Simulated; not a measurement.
# CH₆AlBO: one molecule under many settings, part 2 of 2

Gaussian basis; the settings change from run to run. Earlier steps stand in the parts before.

## 6. PBE-QIDH/aug-cc-pVDZ

Options: unrestricted orbitals, relativity set to scalar, high accuracy.

Input file in.yaml:

```yaml
crystal:
  periodic: [false, false, false]
  atoms:
    - {symbol: O, position_ang: [-1.379676, 1.153663, -0.951350]}
    - {symbol: B, position_ang: [-0.083188, 1.003836, -0.548225]}
    - {symbol: C, position_ang: [0.542956, -0.401130, -0.539222]}
    - {symbol: Al, position_ang: [0.221572, -1.242044, 1.201983]}
    - {symbol: H, position_ang: [-1.683941, 2.061732, -0.899222]}
    - {symbol: H, position_ang: [0.515898, 1.974301, -0.155009]}
    - {symbol: H, position_ang: [1.633810, -0.351584, -0.631124]}
    - {symbol: H, position_ang: [0.116948, -1.069717, -1.292841]}
    - {symbol: H, position_ang: [-0.729490, -2.507828, 1.312515]}
    - {symbol: H, position_ang: [0.928309, -0.672327, 2.505494]}
basis:
  gaussian: {orbitals: aug-cc-pVDZ}
magnetization: {spin_polarized: true, initial_magnetization: 0}
hamiltonian: {xc: {name: PBE-QIDH}, pseudopotentials: {relativity: scalar}}
accuracy: high
output: {forces: true}
```

Started as:

```
dft run in.yaml --threads 2 --pin off --events-out ev --progress --plain --max-ram 4352MiB
```

Standard output, cut to the lines that bear on the results:

```text
Functional definition: PBE-QIDH
  name "PBE-QIDH"
  cite "Brémond, Sancho-García, Pérez-Jiménez & Adamo, J. Chem. Phys. 141, 031101 (2014) doi:10.1063/1.4890314"
  cite "Perdew, Burke & Ernzerhof, Phys. Rev. Lett. 77, 3865 (1996) doi:10.1103/PhysRevLett.77.3865"
[...]
2959 factors; integrals over basis functions are off by at most 3.8e-9 eV
[...]
mean field -10452.49874547 eV, -384.1222439379 hartree, gradient 4.5e-8 eV, S^2 0.000000; 0 other end points of the search recorded, 0 dependent functions left out
8 core orbitals not correlated: weight in the atoms' cores, before any rotation towards them, 1.000 or more for the frozen orbitals, at most 0.000 for the correlated occupied ones
reference -10452.49875013 eV, -384.1222441091 hartree; 11, 11 occupied and 131, 131 virtual orbitals, 2959 factors
second order -15.66232475 eV of doubles, -0.00000000 eV of singles
[...]
Relativity: scalar
Atom 0 at    -1.379676     1.153663    -0.951350 Å, force    -0.360782     0.119549    -0.096472 eV/Å
Atom 1 at    -0.083188     1.003836    -0.548225 Å, force     0.234325     0.077269     0.053055 eV/Å
Atom 2 at     0.542956    -0.401130    -0.539222 Å, force     0.000151     0.007611    -0.057743 eV/Å
Atom 3 at     0.221572    -1.242044     1.201983 Å, force    -0.051129    -0.108763     0.209052 eV/Å
Atom 4 at    -1.683941     2.061732    -0.899222 Å, force     0.071266    -0.118698     0.004255 eV/Å
Atom 5 at     0.515898     1.974301    -0.155009 Å, force     0.021765     0.054422     0.021780 eV/Å
Atom 6 at     1.633810    -0.351584    -0.631124 Å, force     0.126807     0.019920    -0.026534 eV/Å
Atom 7 at     0.116948    -1.069717    -1.292841 Å, force    -0.053897    -0.059516    -0.101864 eV/Å
Atom 8 at    -0.729490    -2.507828     1.312515 Å, force     0.013315     0.009999    -0.000608 eV/Å
Atom 9 at     0.928309    -0.672327     2.505494 Å, force    -0.001821    -0.001793    -0.004922 eV/Å
Dipole moment:     0.049748     0.184406    -0.066690 e Å
```

Wall time 70 s (2 threads of Arm Neoverse V1, shared host); peak memory 1.2 GiB.

Largest force 0.392 eV/Å, dipole 0.97 D, ⟨S²⟩ 0.000.

## 7. MP2/ANO-RCC-VTZP

Options: charge +1, multiplicity 2.

Changes to in.yaml since step 6:

```diff
@@ -14,6 +14,6 @@
 basis:
-  gaussian: {orbitals: aug-cc-pVDZ}
-magnetization: {spin_polarized: true, initial_magnetization: 0}
-hamiltonian: {xc: {name: PBE-QIDH}, pseudopotentials: {relativity: scalar}}
-accuracy: high
-output: {forces: true}
+  gaussian: {orbitals: ANO-RCC-VTZP}
+total_charge: 1
+magnetization: {spin_polarized: true, initial_magnetization: 1}
+hamiltonian: {xc: {name: HF}}
+correlation: {method: mp2}
```

Same command.

Standard output, cut to the lines that bear on the results:

```text
Functional definition: HF
  name "HF"
  cite "Fock, Z. Phys. 61, 126 (1930) doi:10.1007/BF01340294"
  parent pbe
[...]
1232 factors; integrals over basis functions are off by at most 1.1e-3 eV
[...]
mean field -10425.18551350 eV, -383.1185011767 hartree, gradient 3.1e-6 eV, S^2 0.768972; 5 other end points of the search recorded, 0 dependent functions left out
8 core orbitals not correlated: weight in the atoms' cores, before any rotation towards them, 1.000 or more for the frozen orbitals, at most 0.000 for the correlated occupied ones
reference -10425.18551350 eV, -383.1185011767 hartree; 11, 10 occupied and 189, 190 virtual orbitals, 1232 factors
second order -15.26432635 eV of doubles, -0.00000000 eV of singles
Total energy: -10440.44983985 eV, -383.6794548235 hartree
Relativity: scalar
```

Run time: 28 s. Hardware: 2 threads of Arm Neoverse V1, shared host; peak memory 0.59 GiB.

⟨S²⟩ 0.769.

## 8. BLYP/aug-cc-pVTZ

Options: D4 dispersion.

Changes to in.yaml since step 7:

```diff
@@ -14,6 +14,4 @@
 basis:
-  gaussian: {orbitals: ANO-RCC-VTZP}
-total_charge: 1
-magnetization: {spin_polarized: true, initial_magnetization: 1}
-hamiltonian: {xc: {name: HF}}
-correlation: {method: mp2}
+  gaussian: {orbitals: aug-cc-pVTZ}
+hamiltonian: {xc: {name: BLYP}, dispersion: d4}
+output: {forces: true}
```

Same command.

Standard output, cut to the lines that bear on the results:

```text
Functional definition: BLYP
  name "BLYP"
  cite "Becke, Phys. Rev. A 38, 3098 (1988) doi:10.1103/PhysRevA.38.3098"
  cite "Lee, Yang & Parr, Phys. Rev. B 37, 785 (1988) doi:10.1103/PhysRevB.37.785"
[...]
1387 factors; their error is unknown
[...]
mean field -10456.55517573 eV, -384.2713150004 hartree, gradient 1.6e-5 eV, S^2 0.000000; 0 other end points of the search recorded, 0 dependent functions left out
[...]
reference -10456.55562378 eV, -384.2713314658 hartree; 19, 19 occupied and 307, 307 virtual orbitals, 1387 factors
Total energy: -10456.91250314 eV, -384.2844465407 hartree
Atom 0 at    -1.379676     1.153663    -0.951350 Å, force    -0.443025    -0.386099    -0.207512 eV/Å
Atom 1 at    -0.083188     1.003836    -0.548225 Å, force     0.573014     0.123274     0.171547 eV/Å
Atom 2 at     0.542956    -0.401130    -0.539222 Å, force     0.040263    -0.001898    -0.110106 eV/Å
Atom 3 at     0.221572    -1.242044     1.201983 Å, force    -0.021703    -0.124882     0.222409 eV/Å
Atom 4 at    -1.683941     2.061732    -0.899222 Å, force    -0.224454     0.507400     0.011828 eV/Å
Atom 5 at     0.515898     1.974301    -0.155009 Å, force    -0.007532    -0.008716     0.002137 eV/Å
Atom 6 at     1.633810    -0.351584    -0.631124 Å, force     0.129596    -0.004415    -0.030785 eV/Å
Atom 7 at     0.116948    -1.069717    -1.292841 Å, force    -0.027820    -0.088852    -0.099552 eV/Å
Atom 8 at    -0.729490    -2.507828     1.312515 Å, force    -0.033983    -0.032366     0.004001 eV/Å
Atom 9 at     0.928309    -0.672327     2.505494 Å, force     0.015643     0.016554     0.036032 eV/Å
Dipole moment:     0.033349     0.169791    -0.077089 e Å
```

Wall time 9 s (2 threads of Arm Neoverse V1, shared host); peak memory 0.51 GiB.

Largest force 0.623 eV/Å, dipole 0.91 D.

## 9. PBEsol/pcseg-2

Set apart from the defaults: charge -1, multiplicity 2.

Changes to in.yaml since step 8:

```diff
@@ -14,4 +14,5 @@
 basis:
-  gaussian: {orbitals: aug-cc-pVTZ}
-hamiltonian: {xc: {name: BLYP}, dispersion: d4}
-output: {forces: true}
+  gaussian: {orbitals: pcseg-2}
+total_charge: -1
+magnetization: {spin_polarized: true, initial_magnetization: 1}
+hamiltonian: {xc: {name: PBEsol}}
```

Launched as before.

Standard output:

```text
Functional definition: PBEsol
  name "PBEsol"
  cite "Perdew et al., Phys. Rev. Lett. 100, 136406 (2008) doi:10.1103/PhysRevLett.100.136406"
  cite "Perdew, Burke & Ernzerhof, Phys. Rev. Lett. 77, 3865 (1996) doi:10.1103/PhysRevLett.77.3865"
  parent pbesol
  exchange = pbesol_x
  correlation = pbesol_c
1064 factors; their error is unknown
mean field evaluation 1: about -10412.7945 eV, gradient 3.9e1 eV
mean field evaluation 2: about -10391.6266 eV, gradient 6.6e1 eV
mean field evaluation 4: about -10420.3868 eV, gradient 7.5e0 eV
mean field evaluation 8: about -10420.5936 eV, gradient 1.5e-1 eV
mean field evaluation 16: about -10420.5448 eV, gradient 4.2e-4 eV
mean field -10420.54480694 eV, -382.9479583562 hartree, gradient 2.3e-5 eV, S^2 0.753182; 2 other end points of the search recorded, 0 dependent functions left out
reference -10420.54486831 eV, -382.9479606112 hartree; 20, 19 occupied and 188, 189 virtual orbitals, 1064 factors
Total energy: -10420.54486831 eV, -382.9479606112 hartree
```

It took 6.5 s on 2 threads of Arm Neoverse V1, shared host.

⟨S²⟩ 0.753.

## 10. RPA/def2-SVPD

Set apart from the defaults: atoms shaken by 0.03 Å.

Input file in.yaml:

```yaml
crystal:
  periodic: [false, false, false]
  atoms:
    - {symbol: O, position_ang: [-1.406998, 1.162504, -0.916775]}
    - {symbol: B, position_ang: [-0.064975, 0.998116, -0.559962]}
    - {symbol: C, position_ang: [0.559939, -0.397533, -0.576714]}
    - {symbol: Al, position_ang: [0.209104, -1.247106, 1.241899]}
    - {symbol: H, position_ang: [-1.706530, 2.014497, -0.903725]}
    - {symbol: H, position_ang: [0.567412, 1.966151, -0.168601]}
    - {symbol: H, position_ang: [1.613412, -0.380040, -0.630561]}
    - {symbol: H, position_ang: [0.102813, -1.111568, -1.288058]}
    - {symbol: H, position_ang: [-0.767326, -2.506066, 1.347320]}
    - {symbol: H, position_ang: [0.902449, -0.712365, 2.509528]}
basis:
  gaussian: {orbitals: def2-SVPD}
hamiltonian: {xc: {name: HSE06}}
correlation: {method: rpa}
```

The command is unchanged.

Standard output, cut to the lines that bear on the results:

```text
Functional definition: HSE06
  name "HSE06"
  cite "Heyd, Scuseria & Ernzerhof, J. Chem. Phys. 118, 8207 (2003) doi:10.1063/1.1564060"
  cite "Krukau, Vydrov, Izmaylov & Scuseria, J. Chem. Phys. 125, 224106 (2006) doi:10.1063/1.2404663"
  cite "Heyd & Scuseria, J. Chem. Phys. 120, 7274 (2004) doi:10.1063/1.1668634"
  cite "Ernzerhof & Perdew, J. Chem. Phys. 109, 3313 (1998) doi:10.1063/1.476928"
  cite "Perdew, Burke & Ernzerhof, Phys. Rev. Lett. 77, 3865 (1996) doi:10.1103/PhysRevLett.77.3865"
  parent pbe
[...]
  # The whole range is PBE's own exchange, as in plane waves. The composition of these papers is wPBEh.
[...]
1308 factors; integrals over basis functions are off by at most 1.1e-3 eV
177 factors; integrals over basis functions are off by at most 5.4e-7 eV
[...]
mean field -10443.24356304 eV, -383.7821222569 hartree, gradient 7.7e-6 eV, S^2 0.000000; 0 other end points of the search recorded, 0 dependent functions left out
8 core orbitals not correlated: weight in the atoms' cores, before any rotation towards them, 1.000 or more for the frozen orbitals, at most 0.000 for the correlated occupied ones
reference -10413.14181683 eV, -382.6759034876 hartree; 11, 11 occupied and 116, 116 virtual orbitals, 1308 factors
Total energy: -10434.65401612 eV, -383.4664622298 hartree
```

Run time: 5.5 s. Hardware: 2 threads of Arm Neoverse V1, shared host.

## 11. The runs in one table

```csv
level,charge,multiplicity,geometry,functions,energy (eV),time
PBE-QIDH/6-31G,0,1,relaxed,52,-10440.136,9 s
wB97/aug-cc-pVDZ,0,1,relaxed,150,-10455.508,7.5 s
SVWN5/cc-pVDZ,-1,2,relaxed,90,-10393.828,2.2 s
wB97X/6-31G*,0,1,"shaken, point charge",76,-10452.101,4.7 s
PBE-QIDH/aug-cc-pVDZ,0,1,relaxed,150,-10457.720,70 s
MP2/ANO-RCC-VTZP,1,2,relaxed,208,-10440.450,28 s
BLYP/aug-cc-pVTZ,0,1,relaxed,326,-10456.913,9 s
PBEsol/pcseg-2,-1,2,relaxed,208,-10420.545,6.5 s
RPA/def2-SVPD,0,1,shaken,135,-10434.654,5.5 s
```

## 12. Summary of results

This closing draws on all 2 parts.

| quantity | value |
| --- | --- |
| runs | 9 |
| quickest | SVWN5/cc-pVDZ, 2.2 s |
| slowest | PBE-QIDH/aug-cc-pVDZ, 70 s |
| spread of total energies, same state and geometry | 17.6 eV |
| dipole, same state and geometry | 0.91 to 1.27 D |

Run time spans a factor of 32, from SVWN5/cc-pVDZ to PBE-QIDH/aug-cc-pVDZ. The jobs differ in tasks and options as well as level. The totals spread over 18 eV; they can't be compared across methods or bases. Some of these runs are scalar-relativistic and others not, which shifts the totals of all-electron atoms past neon by eV; core potentials, where a basis has them, take the core out of the total altogether. At the PBE0-D4/def2-TZVP geometry and in the same state, runs without warnings or point charges leave forces up to 1.17 eV/Å (PBE-QIDH/6-31G). At that geometry and state the dipole changes by 40 % between the lowest and highest value.
